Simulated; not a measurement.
# C2H4BN: single points with varied inputs, part 2 of 2

Gaussian basis; the settings change from run to run.

## (7) wB97X-V/def2-SVP

Set apart from the defaults: multiplicity 3.

File in.yaml:

```yaml
crystal:
  periodic: [false, false, false]
  atoms:
    - {symbol: B, position_ang: [-0.225788, 0.557548, -0.648178]}
    - {symbol: C, position_ang: [0.519558, 0.897253, 0.624145]}
    - {symbol: N, position_ang: [0.088314, -0.264293, 1.024261]}
    - {symbol: C, position_ang: [-0.039220, -0.959855, -0.299535]}
    - {symbol: H, position_ang: [-1.132226, 1.139024, -1.163228]}
    - {symbol: H, position_ang: [0.838189, 1.675236, 1.310459]}
    - {symbol: H, position_ang: [0.906592, -1.430513, -0.550581]}
    - {symbol: H, position_ang: [-0.863119, -1.671399, -0.353141]}
basis:
  gaussian: {orbitals: def2-SVP}
magnetization: {spin_polarized: true, initial_magnetization: 2}
hamiltonian: {xc: {name: wB97X-V}}
output: {forces: true}
```

On the command line:

```bash
dft run in.yaml --threads 2 --pin off --events-out ev --progress --plain --max-ram 4352MiB
```

What it wrote:

```text
Functional definition: wB97X-V
  name "wB97X-V"
  cite "Mardirossian & Head-Gordon, Phys. Chem. Chem. Phys. 16, 9904 (2014) doi:10.1039/C3CP54374A"
  cite "Becke, J. Chem. Phys. 107, 8554 (1997) doi:10.1063/1.475007"
  cite "Vydrov & Van Voorhis, J. Chem. Phys. 133, 244103 (2010) doi:10.1063/1.3521275"
  parameter omega = 0.3/bohr
  parameter cx = 0.167
  parameter cx1 = 0.603
  parameter cx2 = 1.194
  parameter css0 = 0.556
  parameter css1 = -0.257
  parameter cos0 = 1.219
  parameter cos1 = -1.850
  parameter b = 6.0
  parameter c = 0.01
  exchange = spin_sum(e_x_unif_sr(omega)*poly(b97_u_x, 1 - cx, cx1, cx2)) + cx*exact_x_sr(omega) + exact_x_lr(omega)
  correlation = spin_sum(e_c_pw_same_spin*poly(b97_u_same, css0, css1))
      + integral(e_c_pw_opposite_spin*poly(b97_u_opposite, cos0, cos1)) + vv10(b, c)
786 factors; integrals over basis functions are off by at most 1.3e-3 eV
216 factors; integrals over basis functions are off by at most 9.9e-6 eV
mean field evaluation 1: about -4293.1536 eV, gradient 1.9e1 eV
mean field evaluation 2: about -4294.3406 eV, gradient 1.4e1 eV
mean field evaluation 4: about -4295.2880 eV, gradient 1.7e0 eV
mean field evaluation 8: about -4295.4592 eV, gradient 2.2e-1 eV
mean field evaluation 16: about -4295.4612 eV, gradient 4.7e-3 eV
mean field evaluation 32: about -4294.3778 eV, gradient 5.5e0 eV
mean field -4295.46119517 eV, -157.8552873542 hartree, gradient 6.3e-5 eV, S^2 2.006813; 2 other end points of the search recorded, 0 dependent functions left out
the calculation of the forces begins
reference -4295.46119401 eV, -157.8552873117 hartree; 15, 13 occupied and 61, 63 virtual orbitals, 786 factors
Total energy: -4295.46119401 eV, -157.8552873117 hartree
Atom 0 at    -0.225788     0.557548    -0.648178 Å, force    -0.128458     0.722186     0.187779 eV/Å
Atom 1 at     0.519558     0.897253     0.624145 Å, force     0.152536     4.057591     0.754024 eV/Å
Atom 2 at     0.088314    -0.264293     1.024261 Å, force     0.322997    -3.788162    -0.349795 eV/Å
Atom 3 at    -0.039220    -0.959855    -0.299535 Å, force    -1.105713    -1.306145     1.064094 eV/Å
Atom 4 at    -1.132226     1.139024    -1.163228 Å, force     0.276909     0.276652    -0.971797 eV/Å
Atom 5 at     0.838189     1.675236     1.310459 Å, force     0.328735     0.473575    -0.212681 eV/Å
Atom 6 at     0.906592    -1.430513    -0.550581 Å, force     0.440828    -0.205546    -0.450747 eV/Å
Atom 7 at    -0.863119    -1.671399    -0.353141 Å, force    -0.287835    -0.230151    -0.020878 eV/Å
Dipole moment:     0.050266    -0.116156    -0.060507 e Å
```

Wall time 8.5 s (2 threads of Arm Neoverse V2, shared host).

Largest force 4.130 eV/Å, dipole 0.67 D, ⟨S²⟩ 2.007.

## (8) PBE0-DH/def2-mTZVP

Set apart from the defaults: atoms shaken by 0.03 Å, a grid of angular degree 23.

File in.yaml:

```yaml
crystal:
  periodic: [false, false, false]
  atoms:
    - {symbol: B, position_ang: [-0.243857, 0.561015, -0.667925]}
    - {symbol: C, position_ang: [0.488576, 0.935571, 0.563180]}
    - {symbol: N, position_ang: [0.084415, -0.247764, 1.059537]}
    - {symbol: C, position_ang: [-0.038800, -0.965963, -0.253991]}
    - {symbol: H, position_ang: [-1.142481, 1.162229, -1.213091]}
    - {symbol: H, position_ang: [0.857422, 1.661382, 1.304098]}
    - {symbol: H, position_ang: [0.929537, -1.397149, -0.560053]}
    - {symbol: H, position_ang: [-0.827079, -1.666949, -0.307741]}
basis:
  gaussian: {orbitals: def2-mTZVP, final_grid: {core_spheres: 8, valence_spheres: 7, degree: 23}}
hamiltonian: {xc: {name: PBE0-DH}}
output: {forces: true}
```

Same command.

What it wrote:

```text
Functional definition: PBE0-DH
  name "PBE0-DH"
  cite "Brémond & Adamo, J. Chem. Phys. 135, 024106 (2011) doi:10.1063/1.3604569"
  cite "Perdew, Burke & Ernzerhof, Phys. Rev. Lett. 77, 3865 (1996) doi:10.1103/PhysRevLett.77.3865"
  parameter a = 1/2
  parameter c = 1/8
  exchange = (1 - a)*pbe_x + a*exact_x
  correlation = (1 - c)*pbe_c + c*(mp2_os + mp2_ss)
824 factors; integrals over basis functions are off by at most 1.1e-3 eV
mean field evaluation 1: about -4293.0606 eV, gradient 3.7e1 eV
mean field evaluation 2: about -4293.0581 eV, gradient 3.7e1 eV
mean field evaluation 4: about -4296.1835 eV, gradient 7.9e0 eV
mean field evaluation 8: about -4296.3145 eV, gradient 2.7e-1 eV
mean field evaluation 16: about -4296.3148 eV, gradient 2.7e-4 eV
mean field -4296.31476095 eV, -157.8866553182 hartree, gradient 1.4e-6 eV, S^2 0.000000; 0 other end points of the search recorded, 0 dependent functions left out
4 core orbitals not correlated: weight in the atoms' cores, before any rotation towards them, 1.000 or more for the frozen orbitals, at most 0.000 for the correlated occupied ones
reference -4296.31478075 eV, -157.8866560459 hartree; 10, 10 occupied and 74, 74 virtual orbitals, 824 factors
second order -17.82437817 eV of doubles, -0.00000000 eV of singles
the calculation of the forces begins
Total energy: -4298.54282802 eV, -157.9685352729 hartree
Atom 0 at    -0.243857     0.561015    -0.667925 Å, force    -0.840025    -0.297501    -0.384316 eV/Å
Atom 1 at     0.488576     0.935571     0.563180 Å, force     0.475634    -1.225019     2.744311 eV/Å
Atom 2 at     0.084415    -0.247764     1.059537 Å, force     0.467372     1.474833    -1.655768 eV/Å
Atom 3 at    -0.038800    -0.965963    -0.253991 Å, force     1.193332     1.060191    -0.333649 eV/Å
Atom 4 at    -1.142481     1.162229    -1.213091 Å, force     0.393967    -0.362996     0.154175 eV/Å
Atom 5 at     0.857422     1.661382     1.304098 Å, force    -0.307268     0.011439    -0.842448 eV/Å
Atom 6 at     0.929537    -1.397149    -0.560053 Å, force    -0.622202     0.148901     0.329358 eV/Å
Atom 7 at    -0.827079    -1.666949    -0.307741 Å, force    -0.760809    -0.809848    -0.011663 eV/Å
Dipole moment:     0.144027     0.086335    -0.173628 e Å
```

Run time: 2.2 s. Hardware: 2 threads of Arm Neoverse V2, shared host.

Largest force 3.043 eV/Å, dipole 1.16 D.

## (9) BHLYP/x2c-TZVPPall

Options: a point charge of 2.00 e beside it, high accuracy.

File in.yaml:

```yaml
crystal:
  periodic: [false, false, false]
  atoms:
    - {symbol: B, position_ang: [-0.225788, 0.557548, -0.648178]}
    - {symbol: C, position_ang: [0.519558, 0.897253, 0.624145]}
    - {symbol: N, position_ang: [0.088314, -0.264293, 1.024261]}
    - {symbol: C, position_ang: [-0.039220, -0.959855, -0.299535]}
    - {symbol: H, position_ang: [-1.132226, 1.139024, -1.163228]}
    - {symbol: H, position_ang: [0.838189, 1.675236, 1.310459]}
    - {symbol: H, position_ang: [0.906592, -1.430513, -0.550581]}
    - {symbol: H, position_ang: [-0.863119, -1.671399, -0.353141]}
basis:
  gaussian: {orbitals: x2c-TZVPPall, point_charges: [{charge: 2.00, position_ang: [3.926, 0.975, 0.223]}]}
hamiltonian: {xc: {name: BHLYP}}
accuracy: high
output: {forces: true}
```

Same command.

What it wrote:

```text
Functional definition: BHLYP
  name "BHLYP"
  cite "Becke, J. Chem. Phys. 98, 1372 (1993) doi:10.1063/1.464304"
  cite "Becke, Phys. Rev. A 38, 3098 (1988) doi:10.1103/PhysRevA.38.3098"
  cite "Lee, Yang & Parr, Phys. Rev. B 37, 785 (1988) doi:10.1103/PhysRevB.37.785"
  parameter a = 0.5
  exchange = (1 - a)*b88_x + a*exact_x
  correlation = lyp_c
3135 factors; integrals over basis functions are off by at most 3.1e-9 eV
mean field evaluation 1: about -4300.2683 eV, gradient 4.1e1 eV
mean field evaluation 2: about -4301.2486 eV, gradient 3.7e1 eV
mean field evaluation 4: about -4304.4271 eV, gradient 3.7e0 eV
mean field evaluation 8: about -4304.4525 eV, gradient 1.7e-1 eV
mean field evaluation 16: about -4304.4527 eV, gradient 3.8e-4 eV
mean field -4304.45265626 eV, -158.1857174549 hartree, gradient 2.7e-8 eV, S^2 0.000000; 0 other end points of the search recorded, 0 dependent functions left out
the calculation of the forces begins
reference -4304.45268293 eV, -158.1857184350 hartree; 14, 14 occupied and 166, 166 virtual orbitals, 3135 factors
Total energy: -4304.45268293 eV, -158.1857184350 hartree
Relativity: scalar
Atom 0 at    -0.225788     0.557548    -0.648178 Å, force    -0.689848     0.142227    -0.684311 eV/Å
Atom 1 at     0.519558     0.897253     0.624145 Å, force     1.327830    -0.030055     0.484979 eV/Å
Atom 2 at     0.088314    -0.264293     1.024261 Å, force     0.589663     0.205726    -0.266606 eV/Å
Atom 3 at    -0.039220    -0.959855    -0.299535 Å, force    -0.212837    -0.278580     0.181674 eV/Å
Atom 4 at    -1.132226     1.139024    -1.163228 Å, force     0.518759    -0.152745     0.083667 eV/Å
Atom 5 at     0.838189     1.675236     1.310459 Å, force    -0.580311    -0.081060     0.105336 eV/Å
Atom 6 at     0.906592    -1.430513    -0.550581 Å, force    -0.388186     0.029689     0.042371 eV/Å
Atom 7 at    -0.863119    -1.671399    -0.353141 Å, force     0.354121     0.254560     0.031743 eV/Å
Dipole moment:    -0.532052    -0.169699    -0.234756 e Å
```

Wall time 16 s (2 threads of Arm Neoverse V2, shared host); peak memory 0.81 GiB.

Largest force 1.414 eV/Å, dipole 2.91 D.

## (10) r2SCAN0/def2-mTZVPP

Edit in.yaml of step 9 so:

```diff
@@ -12,5 +12,3 @@
 basis:
-  gaussian: {orbitals: x2c-TZVPPall, point_charges: [{charge: 2.00, position_ang: [3.926, 0.975, 0.223]}]}
-hamiltonian: {xc: {name: BHLYP}}
-accuracy: high
-output: {forces: true}
+  gaussian: {orbitals: def2-mTZVPP}
+hamiltonian: {xc: {name: r2SCAN0}}
```

Launched as before.

What it wrote:

```text
Functional definition: r2SCAN0
  name "r2SCAN0"
  cite "Bursch, Neugebauer, Ehlert & Grimme, J. Chem. Phys. 156, 134105 (2022) doi:10.1063/5.0086040"
  cite "Furness, Kaplan, Ning, Perdew & Sun, J. Phys. Chem. Lett. 11, 8208 (2020) doi:10.1021/acs.jpclett.0c02405"
  cite "Furness, Kaplan, Ning, Perdew & Sun, J. Phys. Chem. Lett. 11, 9248 (2020) doi:10.1021/acs.jpclett.0c03077"
  parent r2scan
  parameter a = 0.25
  parameter k0 = 0.174
  parameter k1 = 0.065
  parameter a1 = 4.9479
  exchange = (1 - a)*r2scan_x(k0 = k0, k1 = k1, a1 = a1) + a*exact_x
  correlation = r2scan_c
928 factors; their error is unknown
mean field evaluation 1: about -4296.6909 eV, gradient 4.4e1 eV
mean field evaluation 2: about -4294.6766 eV, gradient 5.3e1 eV
mean field evaluation 4: about -4301.3459 eV, gradient 2.9e0 eV
mean field evaluation 8: about -4301.3660 eV, gradient 4.2e-2 eV
mean field evaluation 16: about -4301.3573 eV, gradient 6.8e-5 eV
mean field -4301.35730405 eV, -158.0719653590 hartree, gradient 6.9e-5 eV, S^2 0.000000; 0 other end points of the search recorded, 0 dependent functions left out
reference -4301.35731249 eV, -158.0719656694 hartree; 14, 14 occupied and 87, 87 virtual orbitals, 928 factors
Total energy: -4301.35731249 eV, -158.0719656694 hartree
```

Run time: 2.2 s. Hardware: 2 threads of Arm Neoverse V2, shared host.

## (11) All runs side by side

```tsv
level	charge	multiplicity	geometry	functions	energy (eV)	time
B2PLYP/pcseg-2	0	1	relaxed	176	-4300.812	10 s
r2SCAN50/STO-3G	0	1	relaxed	24	-4246.634	4.1 s
PBEsol/def2-mTZVP	-1	2	relaxed	88	-4279.632	7.5 s
LC-wPBE/cc-pVTZ-DK	0	1	shaken	176	-4299.030	2.3 s
B97/def2-TZVPP	0	1	relaxed	180	-4303.456	5.5 s
wB97X-V/def2-SVP	0	3	relaxed	76	-4295.461	8.5 s
PBE0-DH/def2-mTZVP	0	1	shaken	88	-4298.543	2.2 s
BHLYP/x2c-TZVPPall	0	1	relaxed, point charge	180	-4304.453	16 s
r2SCAN0/def2-mTZVPP	0	1	relaxed	101	-4301.357	2.2 s
```

## (12) Results

What follows sums up all 2 parts.

| quantity | value |
| --- | --- |
| runs | 9 |
| quickest | PBE0-DH/def2-mTZVP, 2.2 s |
| slowest | BHLYP/x2c-TZVPPall, 16 s |
| spread of total energies, same state and geometry | 56.8 eV |
| dipole, same state and geometry | 0.91 to 1.06 D |

BHLYP/x2c-TZVPPall took 7 times as long as PBE0-DH/def2-mTZVP. The jobs differ in tasks and options as well as level. The totals spread over 57 eV; they can't be compared across methods or bases. At the PBE0-D4/def2-TZVP geometry and in the same state, runs without warnings or point charges leave forces up to 3.50 eV/Å (r2SCAN50/STO-3G), against 13.3 eV/Å where the atoms were moved. At that geometry and state the dipole changes by 17 % between the lowest and highest value.
